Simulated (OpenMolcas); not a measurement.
# O⁺: CASSCF and CASPT2 terms and fine-structure levels

Which level of O⁺ lies lowest, and where do the others fall? The reference wave functions come first, then spin-orbit coupling, then second-order correlation under several settings.

Method: state-averaged CASSCF and CASPT2, spin-orbit coupling by RASSI with atomic mean-field integrals. Code: OpenMolcas 26.06.

### 1 Starting point

```
Species                           : O⁺ (oxygen, Z = 8, 7 electrons)
Basis                             : ANO-RCC-VDZP [3s2p1d], 14 functions
Scalar Hamiltonian                : X2C, point nucleus
Inactive shells                   : 1s 2s
Active space                      : 3 electrons in 3 orbitals (2p)
Some configurations of this space : 2s2 2p3
Orbitals                          : optimised for each spin and parity, averaged over all roots
```

The outer shells:

2s2 2p3
```
2s [↑↓]
2p [↑ ][↑ ][↑ ]
```

Each step is its own input file, run in one work folder so that later steps find the files of earlier ones. Labels, J, g values, rates, χT and fits are worked out afterwards by a script from the matrices that RASSI stores.

### 2 One- and two-electron integrals

Contents of a.inp:

```
&GATEWAY
Coord
1

O 0.0 0.0 0.0
Basis=ANO-RCC-VDZP
Group=XYZ
NoMove
AngMom=0.0 0.0 0.0
AMFI
RX2C
&SEWARD
```

The run is started by

```console
> OMP_NUM_THREADS=1 MOLCAS_MEM=2252 MOLCAS_PROJECT=a pymolcas a.inp > a.log
```

Log:

```text
Basis set label: O.ANO-RCC...3S2P1D.

      Electronic valence basis set:
      ------------------
      Associated Effective Charge   8.000000 au
      Associated Actual Charge      8.000000 au
      Nuclear Model: Point charge

      Shell  nPrim  nBasis  Cartesian Spherical Contaminant
         s      14       3        X
         p       9       2        X
         d       4       1                 X
RX2C
                  Relativistic X2C integrals
                  Atomic mean-field integrals
```

### 3 CASSCF: quartets of odd parity, 1 root

Contents of a.inp:

```
&RASSCF
FileOrb=start.orb
Symmetry=2
Spin=4
nActEl=3 0 0
Inactive=2 0
Ras2=0 3
CIRoot=1 1 1
SDav=1
CIMx=300
Iter=120 100
PrWF=0.3
OrbListing=Nothing
MaxOrb=0
Atom
>>> COPY $Project.JobIph JOB001
```

start.orb holds the contracted functions of the basis, ordered by shell, or the orbitals of the step before.

Log:

```text
Wave function specifications:
      -----------------------------

      Number of closed shell electrons           4
      Number of electrons in active shells       3
      Max number of holes in RAS1 space          0
      Max nr of electrons in RAS3 space          0
      Number of inactive orbitals                2
      Number of active orbitals                  3
      Number of secondary orbitals               9
      Spin quantum number                      1.5
      State symmetry                             2
Orbital specifications:
      -----------------------

      Symmetry species                           1   2
                                                ag  au
      Frozen orbitals                            0   0
      Inactive orbitals                          2   0
      Active orbitals                            0   3
      RAS1 orbitals                              0   0
      RAS2 orbitals                              0   3
      RAS3 orbitals                              0   0
      Secondary orbitals                         6   3
      Deleted orbitals                           0   0
      Number of basis functions                  8   6
      Number of CSFs                             1
      Number of root(s) required                 1
      Iter CI   SX   CI       RASSCF       Energy    max ROT     max BLB   max BLB  Level Ln srch  Step   QN
          iter iter root      energy       change     param      element    value   shift minimum  type update
 Nr of preliminary CI iterations:   1
        1   1    4    1   -74.30974417    0.00E+00  -1.72E-01*   2   3 1  3.36E-01*  0.00   0.00    SX    NO
        2   1    4    1   -74.42031808   -1.11E-01*  3.26E-02    2   3 1 -5.71E-02*  0.00   0.00    SX    NO
        3   1    3    1   -74.42294953   -2.63E-03* -1.15E-02    2   5 2  1.17E-02*  0.00   0.00    SX    NO
        4   1    3    1   -74.42324465   -2.95E-04*  3.49E-03    2   3 1 -5.36E-03*  0.00   0.00    SX    NO
        5   1    3    1   -74.42327393   -2.93E-05* -8.76E-04    2   3 1  1.36E-03*  0.00   0.76    QN   YES
        6   1    3    1   -74.42327736   -3.43E-06*  1.14E-05    2   3 1 -4.95E-05   0.00   1.01    QN   YES
        7   1    2    1   -74.42327736   -1.11E-09   2.99E-06    2   3 1 -1.11E-05   0.00   1.20    QN   YES
      Convergence after  7 iterations
        8   1    2    1   -74.42327736   -3.69E-11   2.99E-06    2   3 1 -1.13E-07   0.00   1.20    QN   YES
      Natural orbitals and occupation numbers for root  1
      sym 2:   1.000000   1.000000   1.000000
::    RASSCF root number  1 Total energy:    -74.42327736
```

### 4 CASSCF: doublets of odd parity, 8 roots

Contents of a.inp:

```
&RASSCF
FileOrb=start.orb
Symmetry=2
Spin=2
nActEl=3 0 0
Inactive=2 0
Ras2=0 3
CIRoot=8 8 1
SDav=8
CIMx=300
Iter=120 100
PrWF=0.3
OrbListing=Nothing
MaxOrb=0
Atom
>>> COPY $Project.JobIph JOB002
```

The run is started by

```console
> OMP_NUM_THREADS=1 MOLCAS_MEM=2252 MOLCAS_PROJECT=a pymolcas a.inp > a.log
```

Log, shortened:

```text
[...]
      Number of active orbitals                  3
[...]
      Spin quantum number                      0.5
[...]
      Active orbitals                            0   3
[...]
      Number of CSFs                             8
      Number of root(s) required                 8
[...]
      Convergence after  7 iterations
[...]
      Natural orbitals and occupation numbers for root  1
      sym 2:   1.000000   1.000000   1.000000
      Natural orbitals and occupation numbers for root  2
      sym 2:   1.000000   1.000000   1.000000
      Natural orbitals and occupation numbers for root  3
      sym 2:   1.000000   1.000000   1.000000
::    RASSCF root number  1 Total energy:    -74.28447949
::    RASSCF root number  2 Total energy:    -74.28447949
::    RASSCF root number  3 Total energy:    -74.28447949
[...]
::    RASSCF root number  5 Total energy:    -74.28447949
::    RASSCF root number  6 Total energy:    -74.19323915
::    RASSCF root number  7 Total energy:    -74.19323915
::    RASSCF root number  8 Total energy:    -74.19323915
```

### 5 State interaction with spin-orbit coupling

Contents of a.inp:

```
&RASSI
NrOfJobIphs=2 1 8
1
1 2 3 4 5 6 7 8
IphNames
JOB001
JOB002
EJob
SpinOrbit
DIPRint=1.0
SOCoupling=1000.0
Subsets=2
MEES
Property=10
'ANGMOM' 1 'ANGMOM' 2 'ANGMOM' 3 'MLTPL  1' 1 'MLTPL  1' 2 'MLTPL  1' 3
'AMFI' 1 'AMFI' 2 'AMFI' 3 'MLTPL  2' 6
SOProperty=3
'ANGMOM' 1 'ANGMOM' 2 'ANGMOM' 3
```

Log, shortened:

```text
SPIN-FREE ENERGIES:
  (Shifted by EMIN (a.u.) =        -74.4232773631)
 SF State       Relative EMIN(au)   Rel lowest level(eV)    D:o, cm**(-1)      L_eff
     1             0.0000000000        0.0000000000              0.0000         0.0
     2             0.1387978720        3.7768825043          30462.6118         2.0
     3             0.1387978720        3.7768825043          30462.6118         2.0
     4             0.1387978720        3.7768825043          30462.6118         2.0
     5             0.1387978720        3.7768825043          30462.6118         2.0
     6             0.1387978720        3.7768825043          30462.6118         2.0
     7             0.2300382110        6.2596586116          50487.5516         1.0
     8             0.2300382110        6.2596586116          50487.5516         1.0
     9             0.2300382110        6.2596586116          50487.5516         1.0
     Dipole printing threshold changed to   1.00000000E+00
Eigenvalues of complex Hamiltonian:
   -----------------------------------
  (Shifted by EMIN (a.u.) =        -74.4232773631)
 SO State       Relative EMIN(au)   Rel lowest level(eV)    D:o, cm**(-1)     J-value
     1            -0.0000030274        0.0000000000              0.0000         1.2
     2            -0.0000030274        0.0000000000              0.0000         1.2
     3            -0.0000030274        0.0000000000              0.0000         1.4
     4            -0.0000030274        0.0000000000              0.0000         0.8
     5             0.1387886074        3.7767127830          30461.2429         1.3
     6             0.1387886074        3.7767127830          30461.2429         1.3
     7             0.1387886074        3.7767127830          30461.2429         1.0
     8             0.1387886074        3.7767127830          30461.2429         1.0
     9             0.1387978720        3.7769648842          30463.2762         2.2
    10             0.1387978720        3.7769648842          30463.2762         2.2
    11             0.1387978720        3.7769648842          30463.2762         2.0
[...]
```

These steps took 1.9 s in all on 1 thread of AMD EPYC 9R45 (Zen 5), shared host.

The roots that group into whole terms:

```csv
configuration,term,E (eV)
2s2 2p3,4S*,0.0000
2s2 2p3,2D*,3.7769
2s2 2p3,2P*,6.2597
```

Levels with spin-orbit coupling, from the RASSI matrices grouped by J:

```json
{"Configuration": "2s2 2p3", "Term": "4S*", "J": "3/2", "E (eV)": "0.0000", "g": "2.002", "Leading %": "100"}
{"Configuration": "2s2 2p3", "Term": "2D*", "J": "3/2", "E (eV)": "3.7767", "g": "0.800", "Leading %": "100"}
{"Configuration": "2s2 2p3", "Term": "2D*", "J": "5/2", "E (eV)": "3.7770", "g": "1.200", "Leading %": "100"}
{"Configuration": "2s2 2p3", "Term": "2P*", "J": "1/2", "E (eV)": "6.2597", "g": "0.666", "Leading %": "100"}
{"Configuration": "2s2 2p3", "Term": "2P*", "J": "3/2", "E (eV)": "6.2601", "g": "1.334", "Leading %": "100"}
```

Transitions at CASSCF energies (vacuum wavelengths; branching counts decays inside the model space alone):

```
          upper            lower  type  λ (nm)   A (s-1)  branching %
2s2 2p3 2P* 3/2  2s2 2p3 4S* 3/2    M1   198.1  7.65e-02          6.7
2s2 2p3 2P* 1/2  2s2 2p3 4S* 3/2    M1   198.1  3.06e-02          2.8
2s2 2p3 2D* 5/2  2s2 2p3 4S* 3/2    E2   328.3  5.17e-05         99.7
2s2 2p3 2D* 3/2  2s2 2p3 4S* 3/2    E2   328.3  3.32e-05         80.3
2s2 2p3 2P* 3/2  2s2 2p3 2D* 3/2    E2   499.3  3.10e-01         27.0
2s2 2p3 2P* 3/2  2s2 2p3 2D* 3/2    M1   499.3  2.36e-02          2.1
2s2 2p3 2P* 3/2  2s2 2p3 2D* 5/2    E2   499.3  7.24e-01         63.1
2s2 2p3 2P* 3/2  2s2 2p3 2D* 5/2    M1   499.3  1.33e-02          1.2
2s2 2p3 2P* 1/2  2s2 2p3 2D* 3/2    E2   499.3  6.21e-01         57.5
2s2 2p3 2P* 1/2  2s2 2p3 2D* 3/2    M1   499.3  1.47e-02          1.4
2s2 2p3 2P* 1/2  2s2 2p3 2D* 5/2    E2   499.4  4.14e-01         38.3
```

### 6 CASPT2: IPEA 0 (closed shells correlated: 1s 2s)

Contents of a.inp:

```
>>> COPY JOB001 $Project.JobIph
&CASPT2
Multistate=1 1
Frozen=0 0
IPEA=0.0
MaxIter=60
WThr=0.0 0.3 0.05
PrWF=0.5
NoMix
>>> COPY JOB002 $Project.JobIph
&CASPT2
Multistate=8 1 2 3 4 5 6 7 8
Frozen=0 0
IPEA=0.0
MaxIter=60
WThr=0.0 0.3 0.05
PrWF=0.5
NoMix
```

Log:

```text
Orbital specifications:
      -----------------------

      Symmetry species                           1   2
                                                ag  au
      Frozen orbitals                            0   0
      Inactive orbitals                          2   0
      Active orbitals                            0   3
      Secondary orbitals                         6   3
      Deleted orbitals                           0   0
      Number of basis functions                  8   6
Type of calculation                        SS-CASPT2
      Fock operator                              state-specific
      IPEA shift                                 0.00
      Real shift                                 0.00
      Imaginary shift                            0.00
      The input orbitals will be transformed to quasi-canonical
Reference energy:         -74.4232773631
      E2 (Non-variational):      -0.0817534724
      E2 (Variational):          -0.0817534643
      Total energy:             -74.5050308274
      Residual norm:              0.0000003893
      Reference weight:           0.97700
      Contributions to the CASPT2 correlation energy
      Active & Virtual Only:         -0.0174509763
      One Inactive Excited:          -0.0574553250
      Two Inactive Excited:          -0.0068471711
::    CASPT2 Root  1     Total energy:    -74.50503083
Orbital specifications:
      -----------------------

      Symmetry species                           1   2
                                                ag  au
      Frozen orbitals                            0   0
      Inactive orbitals                          2   0
      Active orbitals                            0   3
      Secondary orbitals                         6   3
      Deleted orbitals                           0   0
      Number of basis functions                  8   6
Type of calculation                        MS-CASPT2
      Fock operator                              state-specific
      IPEA shift                                 0.00
      Real shift                                 0.00
      Imaginary shift                            0.00
      The input orbitals will be transformed to quasi-canonical
Reference energy:         -74.2844794912
      E2 (Non-variational):      -0.0861296320
      E2 (Variational):          -0.0861296303
      Total energy:             -74.3706091215
      Residual norm:              0.0000000825
      Reference weight:           0.97551
      Contributions to the CASPT2 correlation energy
      Active & Virtual Only:         -0.0207876605
      One Inactive Excited:          -0.0582138328
      Two Inactive Excited:          -0.0071281387
Reference energy:         -74.2844794912
      E2 (Non-variational):      -0.0861296303
      E2 (Variational):          -0.0861296288
      Total energy:             -74.3706091200
      Residual norm:              0.0000000833
      Reference weight:           0.97551
      Contributions to the CASPT2 correlation energy
      Active & Virtual Only:         -0.0207876605
      One Inactive Excited:          -0.0582138311
      Two Inactive Excited:          -0.0071281387
::    CASPT2 Root  1     Total energy:    -74.37060912
::    CASPT2 Root  2     Total energy:    -74.37060912
::    CASPT2 Root  3     Total energy:    -74.37060912
::    CASPT2 Root  4     Total energy:    -74.37060912
::    CASPT2 Root  5     Total energy:    -74.37060912
::    CASPT2 Root  6     Total energy:    -74.29646238
::    CASPT2 Root  7     Total energy:    -74.29646238
::    CASPT2 Root  8     Total energy:    -74.29646238
::    MS-CASPT2 Root  1     Total energy:    -74.37060912
::    MS-CASPT2 Root  2     Total energy:    -74.37060912
::    MS-CASPT2 Root  3     Total energy:    -74.37060912
::    MS-CASPT2 Root  4     Total energy:    -74.37060912
::    MS-CASPT2 Root  5     Total energy:    -74.37060912
::    MS-CASPT2 Root  6     Total energy:    -74.29646238
::    MS-CASPT2 Root  7     Total energy:    -74.29646238
::    MS-CASPT2 Root  8     Total energy:    -74.29646238
```

This run: 0.63 s of run time, 1 thread of AMD EPYC 9R45 (Zen 5), shared host.

SS-CASPT2: lowest energy less the reference's lowest, -0.0818 hartree; reference weights 0.965 to 0.977. These are the single-state energies of the run (the lines without MS-).

Spin-free terms, from the roots grouped by L:

```
configuration  term  E (eV)  spread (cm-1)
      2s2 2p3   4S*  0.0000              0
      2s2 2p3   2D*   3.658              0
      2s2 2p3   2P*   5.675              0
```

Fine-structure levels, from the RASSI matrix with the averaged CASPT2 term energies on its diagonal:

```tsv
Configuration	Term	J	E (eV)	g	Leading %
2s2 2p3	4S*	3/2	0.0000	2.002	100
2s2 2p3	2D*	3/2	3.658	0.800	100
2s2 2p3	2D*	5/2	3.658	1.200	100
2s2 2p3	2P*	1/2	5.676	0.666	100
2s2 2p3	2P*	3/2	5.676	1.334	100
```

### 7 CASPT2: IPEA 0.1, imaginary shift 0.25 (closed shells correlated: 1s 2s)

a.inp: that of step 6 with these lines changed.

```diff
@@ -4,3 +4,4 @@
 Frozen=0 0
-IPEA=0.0
+IPEA=0.1
+Imaginary=0.25
 MaxIter=60
@@ -13,3 +14,4 @@
 Frozen=0 0
-IPEA=0.0
+IPEA=0.1
+Imaginary=0.25
 MaxIter=60
```

The run is started by

```console
> OMP_NUM_THREADS=1 MOLCAS_MEM=2252 MOLCAS_PROJECT=a pymolcas a.inp > a.log
```

Log:

```text
Orbital specifications:
      -----------------------

      Symmetry species                           1   2
                                                ag  au
      Frozen orbitals                            0   0
      Inactive orbitals                          2   0
      Active orbitals                            0   3
      Secondary orbitals                         6   3
      Deleted orbitals                           0   0
      Number of basis functions                  8   6
Type of calculation                        SS-CASPT2
      Fock operator                              state-specific
      IPEA shift                                 0.10
      Real shift                                 0.00
      Imaginary shift                            0.25
      The input orbitals will be transformed to quasi-canonical
Reference energy:         -74.4232773631
      E2 (Non-variational):      -0.0788479762
      Shift correction:          -0.0004075301
      E2 (Variational):          -0.0792555063
      Total energy:             -74.5025328695
      Residual norm:              0.0000002962
      Reference weight:           0.97873
      Contributions to the CASPT2 correlation energy
      Active & Virtual Only:         -0.0168871492
      One Inactive Excited:          -0.0551483841
      Two Inactive Excited:          -0.0068124430
::    CASPT2 Root  1     Total energy:    -74.50253287
Orbital specifications:
      -----------------------

      Symmetry species                           1   2
                                                ag  au
      Frozen orbitals                            0   0
      Inactive orbitals                          2   0
      Active orbitals                            0   3
      Secondary orbitals                         6   3
      Deleted orbitals                           0   0
      Number of basis functions                  8   6
Type of calculation                        MS-CASPT2
      Fock operator                              state-specific
      IPEA shift                                 0.10
      Real shift                                 0.00
      Imaginary shift                            0.25
      The input orbitals will be transformed to quasi-canonical
Reference energy:         -74.2844794912
      E2 (Non-variational):      -0.0832068418
      Shift correction:          -0.0004470681
      E2 (Variational):          -0.0836539100
      Total energy:             -74.3681334011
      Residual norm:              0.0000000642
      Reference weight:           0.97732
      Contributions to the CASPT2 correlation energy
      Active & Virtual Only:         -0.0201741166
      One Inactive Excited:          -0.0559451118
      Two Inactive Excited:          -0.0070876134
Reference energy:         -74.2844794912
      E2 (Non-variational):      -0.0836035162
      Shift correction:          -0.0004563210
      E2 (Variational):          -0.0840598371
      Total energy:             -74.3685393283
      Residual norm:              0.0000000650
      Reference weight:           0.97708
      Contributions to the CASPT2 correlation energy
      Active & Virtual Only:         -0.0202019446
      One Inactive Excited:          -0.0563139581
      Two Inactive Excited:          -0.0070876134
::    CASPT2 Root  1     Total energy:    -74.36813340
::    CASPT2 Root  2     Total energy:    -74.36853933
::    CASPT2 Root  3     Total energy:    -74.36856021
::    CASPT2 Root  4     Total energy:    -74.36819158
::    CASPT2 Root  5     Total energy:    -74.36854315
::    CASPT2 Root  6     Total energy:    -74.29409298
::    CASPT2 Root  7     Total energy:    -74.29405416
::    CASPT2 Root  8     Total energy:    -74.29429061
::    MS-CASPT2 Root  1     Total energy:    -74.36900758
::    MS-CASPT2 Root  2     Total energy:    -74.36857705
::    MS-CASPT2 Root  3     Total energy:    -74.36843890
::    MS-CASPT2 Root  4     Total energy:    -74.36807999
::    MS-CASPT2 Root  5     Total energy:    -74.36786426
::    MS-CASPT2 Root  6     Total energy:    -74.29441953
::    MS-CASPT2 Root  7     Total energy:    -74.29405199
::    MS-CASPT2 Root  8     Total energy:    -74.29396610
```

This run took 0.63 s in all on 1 thread of AMD EPYC 9R45 (Zen 5), shared host.

SS-CASPT2: lowest energy less the reference's lowest, -0.0793 hartree; reference weights 0.967 to 0.979. These are the single-state energies of the run (the lines without MS-).

Spin-free terms, from the roots grouped by L:

| configuration | term | E (eV) | spread (cm-1) |
| --- | --- | --- | --- |
| 2s2 2p3 | 4S* | 0.0000 | 0 |
| 2s2 2p3 | 2D* | 3.650 | 94 |
| 2s2 2p3 | 2P* | 5.670 | 52 |

Levels with spin-orbit coupling, from the RASSI matrix with the averaged CASPT2 term energies on its diagonal:

| Configuration | Term | J | E (eV) | Leading % |
| --- | --- | --- | --- | --- |
| 2s2 2p3 | 4S* | 3/2 | 0.0000 | 100 |
| 2s2 2p3 | 2D* | 3/2 | 3.650 | 100 |
| 2s2 2p3 | 2D* | 5/2 | 3.650 | 100 |
| 2s2 2p3 | 2P* | 1/2 | 5.671 | 100 |
| 2s2 2p3 | 2P* | 3/2 | 5.671 | 100 |

(Continued in part 2 of 2.)
